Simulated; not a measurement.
# MoRh (P-6m2): a series of runs

One crystal, MoRh, is run at these levels: LDA; tasks: single point, equation of state.

Program: an electronic-structure code. These are calculated values, not measurements. Logs are shortened: lines on timing, memory, paths and dates and some standing lists are left out, and cuts for length are marked.

## 1. Starting point

The structure is hexagonal, space group P-6m2 (No. 187). The conventional cell has a = 2.795 Å, b = 2.795 Å, c = 4.437 Å, α = 90.00°, β = 90.00°, γ = 120.00°. Rh (site symmetry -6m2) has 6 Mo at 2.74 Å and 6 Rh at 2.80 Å as nearest neighbours. Mo (site symmetry -6m2) is surrounded by 6 Rh at 2.74 Å and 6 Mo at 2.80 Å.

The cell comes from a database or a generator and needn't be the stable form of this composition.

## 2. Single point, LDA, 14.11 Å³/atom (volume scaled by 0.94)

File input.yaml:

```yaml
crystal:
  lattice:
    - [2.738367096, 0.0, 0.0]
    - [-1.369183548, 2.37149547, 0.0]
    - [0.0, 0.0, 4.3467830725]
  atoms:
    - { symbol: Rh, position: [0.3333333333, 0.6666666667, 0.0] }
    - { symbol: Mo, position: [0.0, 0.0, 0.5] }
hamiltonian:
  xc: lda
  pseudopotentials: { kind: paw }
kpoints:
  mp_grid: { grid: [11, 11, 6] }
scf:
  occupations: { method: fermi_dirac, width: 0.05 }
output:
  forces: true
  stress: true
  eigenvalues: true
  write_density: true
  write_potential: true
  elf: true
  volumetric_format: npy
```

Potentials or basis: built-in PAW.

On the command line:

```sh
$ dft run input.yaml --threads 2 --pin off --max-ram 5632MiB --backend cpu --events-out ev --progress --plain --runs-dir out
```

Output:

```text
Warning: RAYON_NUM_THREADS=2 ignored (pool sized by the plan → 2); use --threads N
Engine: dft, x86_64-unknown-linux-gnu
Pseudopotentials: kind: paw
Pseudopotential: Rh, paw, valence charge 17, recommended cutoff 420 eV (normal), Rh.paw
Pseudopotential: Mo, paw, valence charge 14, recommended cutoff 420 eV (normal), Mo.paw
Functional definition: SPW92
  exchange = slater_x
  correlation = pw_c
Crystal: 2 atoms, lattice volume = 28.228 Å³
Basis set: ecut = 420 eV, 573 PW (Γ)
Bands: 20, of which v1, the nominal top of the filled ones, is band 16 counted from 1 (15 counted from 0)
Symmetry: 12 space group operations
Space group: P-6m2 (ITA 187), of the structure as read, at distance tolerance 3.0e-5 Å
k-points: 64 of 726 (time reversal used)
Non-local potential: Rh, projectors of the file, l = 0: 3, l = 1: 2, l = 2: 2, l = 3: 1
Non-local potential: Mo, projectors of the file, l = 0: 3, l = 1: 2, l = 2: 2, l = 3: 1
PAW form: soft (Blöchl's): semilocal exchange-correlation on the pseudo side does not see the compensation charge
PAW frozen core: Rh, regenerated for the run's functional, and the local potential with it (the file was generated under x = pbe(κ = 0.804, μ = 0.2195149727645171), c = pbe(β = 0.06672455060314922))
PAW frozen core: Mo, regenerated for the run's functional, and the local potential with it (the file was generated under x = pbe(κ = 0.804, μ = 0.2195149727645171), c = pbe(β = 0.06672455060314922))
PAW one-centre angular grid: Rh, 590 points (default); XC on 64 Gauss nodes
PAW one-centre angular grid: Mo, 590 points (default); XC on 64 Gauss nodes
Initial density: superposition of atomic densities (neutral atoms: chi_scale 0, normalization atom), corrected by the library's trained network
Initial wavefunctions: pseudopotential atomic-orbital guess
Functional: x = slater, c = lda
SCF iter   1: F=—  HF=-11121.778720 eV  |F-HF|=—  |Δ(HF+E_count)|=         —  Δρ=1.26e-2  dr2=1.42e-2  ethr=1.77e-3  ⟨swp⟩=5.2  Hψ=5344  notcnv=0
preconditioner: auto → none  [metal: Δε(μ)=0.038 eV  Ē_g=6.224 eV  σ=0.050 eV  W_gap=0.18  n_scr=8 (ndim 8)  ℏωp=27.1 eV  f_vac=0.000  D(μ)=1.50/eV (n_scr^D=22)  sad-step TF]
SCF iter   2: F=—  HF=-11121.778292 eV  |F-HF|=—  |Δ(HF+E_count)|=   4.28e-4  Δρ=7.18e-3  dr2=7.72e-3  ethr=4.58e-5  ⟨swp⟩=1.9  Hψ=2004  notcnv=0
SCF iter   3: F=—  HF=-11121.777043 eV  |F-HF|=—  |Δ(HF+E_count)|=   1.25e-3  Δρ=7.08e-4  dr2=2.03e-4  ethr=2.49e-5  ⟨swp⟩=1.1  Hψ=1283  notcnv=0
SCF iter   4: F=—  HF=-11121.777023 eV  |F-HF|=—  |Δ(HF+E_count)|=   1.94e-5  Δρ=3.12e-4  dr2=2.43e-5  ethr=6.56e-7  ⟨swp⟩=2.1  Hψ=1783  notcnv=0
SCF iter   5: F=—  HF=-11121.777020 eV  |F-HF|=—  |Δ(HF+E_count)|=   3.50e-6  Δρ=3.52e-5  dr2=1.18e-7  ethr=7.82e-8  ⟨swp⟩=2.3  Hψ=2017  notcnv=0
SCF iter   6: F=-11121.777020 eV  HF=-11121.777020 eV  |F-HF|=2.03e-8  |Δ(HF+E_count)|=  2.75e-10  Δρ=9.82e-6  dr2=2.65e-8  ethr=3.23e-10  ⟨swp⟩=8.2  Hψ=7810  notcnv=0
SCF 1 converged in 6 iterations: F = -11121.777020 eV  dr2 = 2.65e-8
SCF converged after 6 iterations
Free energy (F): -11121.777020 eV
Harris-Foulkes:  -11121.777020 eV  (|F-HF|=2.03e-8)
Internal energy: -11121.764768 eV  (E = F + TS)
E sigma→0 (E₀):  -11121.770894 eV
Entropy (-TS):   -0.012252 eV (-6.126 meV/atom)
Fermi energy:    22.341069 eV
--- Per-component energies (eV) ---
  E_band       = -121.430197
  E_kinetic    = 1018.303325
  E_local      = -2366.081912  (includes V_loc(G=0)·N_el)
  E_nonlocal   = 507.853977
  E_hartree    = 824.442512
  E_xc         = -404.505687
  E_vxc        = -508.747460  (∫ρ·V_xc dr)
  E_paw        = -6553.338031  (= ΣΔE_a)
  E_vpaw       = -421.640684  (= ΣTr[D̂ρ^β])
  E_aug_tail   = 0.000795  (compensation charges beyond the density's cutoff)
  E_ewald      = -4149.535046
  E_core_change = 1.095298  (= ΣΔE_core)
  E_smearing   = -0.012252  (= −TS)
  E_closure    = -0.000000  (closes the sum)
  Σ components = -11121.777020   (vs F -11121.777020, Δ=0.00e0)
--- Forces (eV/Å), atoms counted from 1 ---
  atom   1  Rh    -0.00000000     0.00000000    -0.00000000
  atom   2  Mo     0.00000000    -0.00000000     0.00000000
  max |Σ_I F_I| component: 2.02e-17 eV/Å
--- Stress (GPa, compression-positive) ---
       -2.357307      -0.000000      -0.000000
       -0.000000      -2.357307      -0.000000
       -0.000000      -0.000000      -0.303018
  P = ⅓ Tr σ = -1.6725 GPa (-16.725 kbar)
--- Band table (eV; the first three rows and the last of 64) ---
  k-point 0: bands = ["-56.3210", "-38.4792", "-24.4072", "-23.9786", "-23.9786", "-12.6773", "-11.8490", "-11.8490", "14.6159", "16.4579", "19.5496", "19.5496", "20.3389", "20.7997", "20.7997", "21.7273", "21.7273", "23.8056", "24.9771", "24.9771"]
  k-point 1: bands = ["-56.3209", "-38.4801", "-24.4008", "-23.9785", "-23.9785", "-12.6934", "-11.8493", "-11.8493", "14.9228", "16.5601", "19.4795", "19.4795", "20.1611", "20.6482", "20.6482", "22.0094", "22.0094", "22.9451", "24.9988", "24.9988"]
  k-point 2: bands = ["-56.3208", "-38.4820", "-24.3880", "-23.9784", "-23.9784", "-12.7256", "-11.8500", "-11.8500", "15.7066", "16.7920", "19.3863", "19.3863", "19.7116", "20.3701", "20.3701", "21.3779", "22.5710", "22.5710", "24.9638", "24.9638"]
  k-point 63: bands = ["-56.2536", "-38.2339", "-24.3575", "-24.3210", "-24.2641", "-12.9072", "-12.6514", "-12.4711", "17.6720", "17.7065", "18.4253", "18.6284", "19.4783", "20.6643", "21.6650", "22.2716", "23.5157", "25.1402", "29.3361", "31.6479"]
```

Run time: 2.9 s. Hardware: 2 threads of Intel Xeon at 2.70GHz, shared host; peak memory 0.36 GiB.

What came out:

```yaml
Free_energy: -11121.7770 eV
Pressure: -1.7 GPa
Band_gap_on_the_k_mesh: none (metal or under the smearing width)
```

Caveat: the PAW data sets come from PBE, with cores solved anew for the run's functional, which leaves a small shift of forces and pressure.

## 3. Single point, LDA, 14.41 Å³/atom (volume scaled by 0.96)

input.yaml: that of step 2 with these lines changed.

```diff
@@ -2,5 +2,5 @@
   lattice:
-    - [2.738367096, 0.0, 0.0]
-    - [-1.369183548, 2.37149547, 0.0]
-    - [0.0, 0.0, 4.3467830725]
+    - [2.7576520067, 0.0, 0.0]
+    - [-1.3788260034, 2.3881966926, 0.0]
+    - [0.0, 0.0, 4.3773952295]
   atoms:
```

Potentials or basis: built-in PAW.

On the command line:

```sh
$ dft run input.yaml --threads 2 --pin off --max-ram 5632MiB --backend cpu --events-out ev --progress --plain --runs-dir out
```

It took 3.3 s on 2 threads of Intel Xeon at 2.70GHz, shared host; peak memory 0.36 GiB.

Results (log left out):

| Property | Result |
| --- | --- |
| Free energy | -11121.7593 eV |
| Pressure | -7.7 GPa |
| Band gap on the k mesh | none (metal or under the smearing width) |

Caveat: the PAW data sets come from PBE, with cores solved anew for the run's functional, which leaves a small shift of forces and pressure.

## 4. Single point, LDA, 14.71 Å³/atom (volume scaled by 0.98)

File input.yaml:

```yaml
crystal:
  lattice:
    - [2.7766708974, 0.0, 0.0]
    - [-1.3883354487, 2.4046675351, 0.0]
    - [0.0, 0.0, 4.4075851161]
  atoms:
    - { symbol: Rh, position: [0.3333333333, 0.6666666667, 0.0] }
    - { symbol: Mo, position: [0.0, 0.0, 0.5] }
hamiltonian:
  xc: lda
  pseudopotentials: { kind: paw }
kpoints:
  mp_grid: { grid: [11, 11, 6] }
scf:
  occupations: { method: fermi_dirac, width: 0.05 }
output:
  forces: true
  stress: true
  eigenvalues: true
```

On the command line:

```sh
$ dft run input.yaml --threads 2 --pin off --max-ram 5632MiB --backend cpu --events-out ev --progress --plain --runs-dir out
```

It took 2.6 s on 2 threads of Intel Xeon at 2.70GHz, shared host; peak memory 0.35 GiB.

The run converged. Its results:

```
Free energy            : -11121.7203 eV
Pressure               : -13.0 GPa
Band gap on the k mesh : none (metal or under the smearing width)
```

Caveat: the PAW data sets come from PBE, with cores solved anew for the run's functional, which leaves a small shift of forces and pressure.

## 5. Single point, LDA, 15.01 Å³/atom

input.yaml: that of step 4 with these lines changed.

```diff
@@ -2,5 +2,5 @@
   lattice:
-    - [2.7766708974, 0.0, 0.0]
-    - [-1.3883354487, 2.4046675351, 0.0]
-    - [0.0, 0.0, 4.4075851161]
+    - [2.7954327564, 0.0, 0.0]
+    - [-1.3977163782, 2.4209157816, 0.0]
+    - [0.0, 0.0, 4.437367]
   atoms:
```

On the command line:

```sh
$ dft run input.yaml --threads 2 --pin off --max-ram 5632MiB --backend cpu --events-out ev --progress --plain --runs-dir out
```

Run time: 2.5 s. Hardware: 2 threads of Intel Xeon at 2.70GHz, shared host; peak memory 0.36 GiB.

Results (log left out):

* Free energy: -11121.6627 eV
* Pressure: -17.7 GPa
* Band gap on the k mesh: none (metal or under the smearing width)

Caveat: the PAW data sets come from PBE, with cores solved anew for the run's functional, which leaves a small shift of forces and pressure.

## 6. Single point, LDA, 15.32 Å³/atom (volume scaled by 1.02)

input.yaml: that of step 5 with these lines changed.

```diff
@@ -2,5 +2,5 @@
   lattice:
-    - [2.7954327564, 0.0, 0.0]
-    - [-1.3977163782, 2.4209157816, 0.0]
-    - [0.0, 0.0, 4.437367]
+    - [2.8139460956, 0.0, 0.0]
+    - [-1.4069730478, 2.4369488037, 0.0]
+    - [0.0, 0.0, 4.4667543929]
   atoms:
```

Potentials or basis: built-in PAW.

On the command line:

```sh
$ dft run input.yaml --threads 2 --pin off --max-ram 5632MiB --backend cpu --events-out ev --progress --plain --runs-dir out
```

Run time: 2.5 s. Hardware: 2 threads of Intel Xeon at 2.70GHz, shared host; peak memory 0.35 GiB.

It converged, with:

| Property | Result |
| --- | --- |
| Free energy | -11121.5884 eV |
| Pressure | -21.9 GPa |
| Band gap on the k mesh | none (metal or under the smearing width) |

Caveat: the PAW data sets come from PBE, with cores solved anew for the run's functional, which leaves a small shift of forces and pressure.

## 7. Single point, LDA, 15.62 Å³/atom (volume scaled by 1.04)

input.yaml: that of step 6 with these lines changed.

```diff
@@ -2,5 +2,5 @@
   lattice:
-    - [2.8139460956, 0.0, 0.0]
-    - [-1.4069730478, 2.4369488037, 0.0]
-    - [0.0, 0.0, 4.4667543929]
+    - [2.8322189849, 0.0, 0.0]
+    - [-1.4161094924, 2.45277359, 0.0]
+    - [0.0, 0.0, 4.4957601043]
   atoms:
@@ -19 +19,5 @@
   eigenvalues: true
+  write_density: true
+  write_potential: true
+  elf: true
+  volumetric_format: npy
```

On the command line:

```sh
$ dft run input.yaml --threads 2 --pin off --max-ram 5632MiB --backend cpu --events-out ev --progress --plain --runs-dir out
```

It took 3.5 s on 2 threads of Intel Xeon at 2.70GHz, shared host; peak memory 0.37 GiB.

The run converged. Its results:

| Property | Result |
| --- | --- |
| Free energy | -11121.4994 eV |
| Pressure | -25.5 GPa |
| Band gap on the k mesh | none (metal or under the smearing width) |

Caveat: the PAW data sets come from PBE, with cores solved anew for the run's functional, which leaves a small shift of forces and pressure.

## 8. Single point, LDA, 15.92 Å³/atom (volume scaled by 1.06)

File input.yaml:

```yaml
crystal:
  lattice:
    - [2.8502590826, 0.0, 0.0]
    - [-1.4251295413, 2.4683967729, 0.0]
    - [0.0, 0.0, 4.524396291]
  atoms:
    - { symbol: Rh, position: [0.3333333333, 0.6666666667, 0.0] }
    - { symbol: Mo, position: [0.0, 0.0, 0.5] }
hamiltonian:
  xc: lda
  pseudopotentials: { kind: paw }
kpoints:
  mp_grid: { grid: [11, 11, 6] }
scf:
  occupations: { method: fermi_dirac, width: 0.05 }
output:
  forces: true
  stress: true
  eigenvalues: true
```

On the command line:

```sh
$ dft run input.yaml --threads 2 --pin off --max-ram 5632MiB --backend cpu --events-out ev --progress --plain --runs-dir out
```

Run time: 2.3 s. Hardware: 2 threads of Intel Xeon at 2.70GHz, shared host; peak memory 0.36 GiB.

The run converged. Its results:

| Item | Value |
| --- | --- |
| Free energy | -11121.3974 eV |
| Pressure | -28.8 GPa |
| Band gap on the k mesh | none (metal or under the smearing width) |

Caveat: the PAW data sets come from PBE, with cores solved anew for the run's functional, which leaves a small shift of forces and pressure.

## 9. Equation of state, LDA

Potentials or basis: built-in PAW.

No new run: the results of the series are fitted here.

What came out:

| Quantity | Value |
| --- | --- |
| Equilibrium volume | 14.04 Å³/atom (rough: see the caveat) |
| Bulk modulus at fixed shape and positions | 308 GPa (rough) |

Energy against volume, from the lowest point:
```
volume (Å³/atom)  energy (meV/atom)
          14.114               0.00
          14.414               8.87
          14.715              28.34
          15.015              57.18
          15.315              94.33
          15.616             138.83
          15.916             189.81
```

Caveat: the minimum lies near or beyond the end of the volumes run; the cell was scaled at fixed shape and fractional positions, which overstates the stiffness of a crystal with free parameters, most of all of layers and chains.
